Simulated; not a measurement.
# SnO2: a relaxation

Aim: relax the cell and atoms of SnO2.

Program: an electronic-structure code. Level of theory: DFT LDA, scalar-relativistic, plane waves, PAW. These are calculated values, not measurements.

### Step 1. The structure to begin with

The structure is cubic, space group Pa-3 (No. 205). Conventional cell: a = 5.175 Å, b = 5.175 Å, c = 5.175 Å, α = 90.00°, β = 90.00°, γ = 90.00°. Sn (site symmetry -3) has 6 O at 2.11 Å as nearest neighbours. Around O (site symmetry 3) lie 3 Sn at 2.11 Å.

Structure file:

```
CELL_PARAMETERS angstrom
5.17526 0.00000 0.00000
0.00000 5.17526 0.00000
0.00000 0.00000 5.17526
ATOMIC_POSITIONS crystal
Sn 0.00000 0.50000 0.50000
Sn 0.50000 0.50000 0.00000
Sn 0.50000 0.00000 0.50000
Sn 0.00000 0.00000 0.00000
O 0.33890 0.16110 0.83890
O 0.16110 0.83890 0.33890
O 0.83890 0.33890 0.16110
O 0.66110 0.66110 0.66110
O 0.33890 0.33890 0.33890
O 0.16110 0.66110 0.83890
O 0.83890 0.16110 0.66110
O 0.66110 0.83890 0.16110
```

The structure comes from the Materials Project (structure only).

### Step 2. Quick check of gap, pressure and forces

File input.yaml:

```yaml
crystal:
  lattice:
    - [5.175256, 0.0, 0.0]
    - [0.0, 5.175256, 0.0]
    - [0.0, 0.0, 5.175256]
  atoms:
    - { symbol: Sn, position: [0.0, 0.5, 0.5] }
    - { symbol: Sn, position: [0.5, 0.5, 0.0] }
    - { symbol: Sn, position: [0.5, 0.0, 0.5] }
    - { symbol: Sn, position: [0.0, 0.0, 0.0] }
    - { symbol: O, position: [0.338902, 0.161098, 0.838902] }
    - { symbol: O, position: [0.161098, 0.838902, 0.338902] }
    - { symbol: O, position: [0.838902, 0.338902, 0.161098] }
    - { symbol: O, position: [0.661098, 0.661098, 0.661098] }
    - { symbol: O, position: [0.338902, 0.338902, 0.338902] }
    - { symbol: O, position: [0.161098, 0.661098, 0.838902] }
    - { symbol: O, position: [0.838902, 0.161098, 0.661098] }
    - { symbol: O, position: [0.661098, 0.838902, 0.161098] }
basis:
  ecutwfc: 420
kpoints:
  mp_grid: { grid: [4, 4, 4] }
hamiltonian:
  xc: lda
scf:
  occupations: { method: gaussian, width: 0.1 }
output:
  forces: true
  stress: true
  eigenvalues: true
```

Command:

```sh
> dft run input.yaml --threads 2 --pin off --max-ram 5120MiB --backend cpu --events-out ev --progress --plain --runs-dir out
```

Log, cut to the lines that bear on the results:

```text
Warning: RAYON_NUM_THREADS=2 ignored (pool sized by the plan → 2); use --threads N
[...]
Pseudopotentials: kind: paw
Pseudopotential: Sn, paw, valence charge 14, recommended cutoff 420 eV (normal), Sn.paw
Pseudopotential: O, paw, valence charge 6, recommended cutoff 420 eV (normal), O.paw
Functional definition: SPW92
[...]
Crystal: 12 atoms, lattice volume = 138.610 Å³
Basis set: ecut = 420 eV, 2721 PW (Γ)
Bands: 64, of which v1, the nominal top of the filled ones, is band 52 counted from 1 (51 counted from 0)
Symmetry: 24 space group operations
Space group: Pa-3 (ITA 205), of the structure as read, at distance tolerance 5.2e-5 Å
k-points: 11 of 64
[...]
Entropy (-TS):   -0.000019 eV (-0.002 meV/atom)
Fermi energy:    9.922696 eV
[...]
--- Forces (eV/Å), atoms counted from 1 ---
  atom   1  Sn     0.00000000     0.00000000    -0.00000000
  atom   2  Sn     0.00000000    -0.00000000     0.00000000
  atom   3  Sn     0.00000000    -0.00000000    -0.00000000
  atom   4  Sn     0.00000000    -0.00000000    -0.00000000
  atom   5  O     -0.02311642     0.02311642    -0.02311642
  atom   6  O      0.02311642    -0.02311642    -0.02311642
  atom   7  O     -0.02311642    -0.02311642     0.02311642
  atom   8  O      0.02311642     0.02311642     0.02311642
[...]
--- Stress (GPa, compression-positive) ---
      -12.497062      -0.000000       0.000000
       -0.000000     -12.497062       0.000000
        0.000000       0.000000     -12.497062
  P = ⅓ Tr σ = -12.4971 GPa (-124.971 kbar)
--- Band table (eV; the first three rows and the last of 11) ---
[...]
```

Wall time 6.9 s (2 threads of Intel Xeon at 2.50GHz (Skylake/Cascade Lake), shared host); peak memory 0.47 GiB.

Read-out: pressure -12.5 GPa, largest force 0.04 eV/Å, gap on this mesh 0.47 eV. Stress or forces are large, so a loose relaxation on a coarse mesh comes first.

(Part 1 of 3 ends here.)
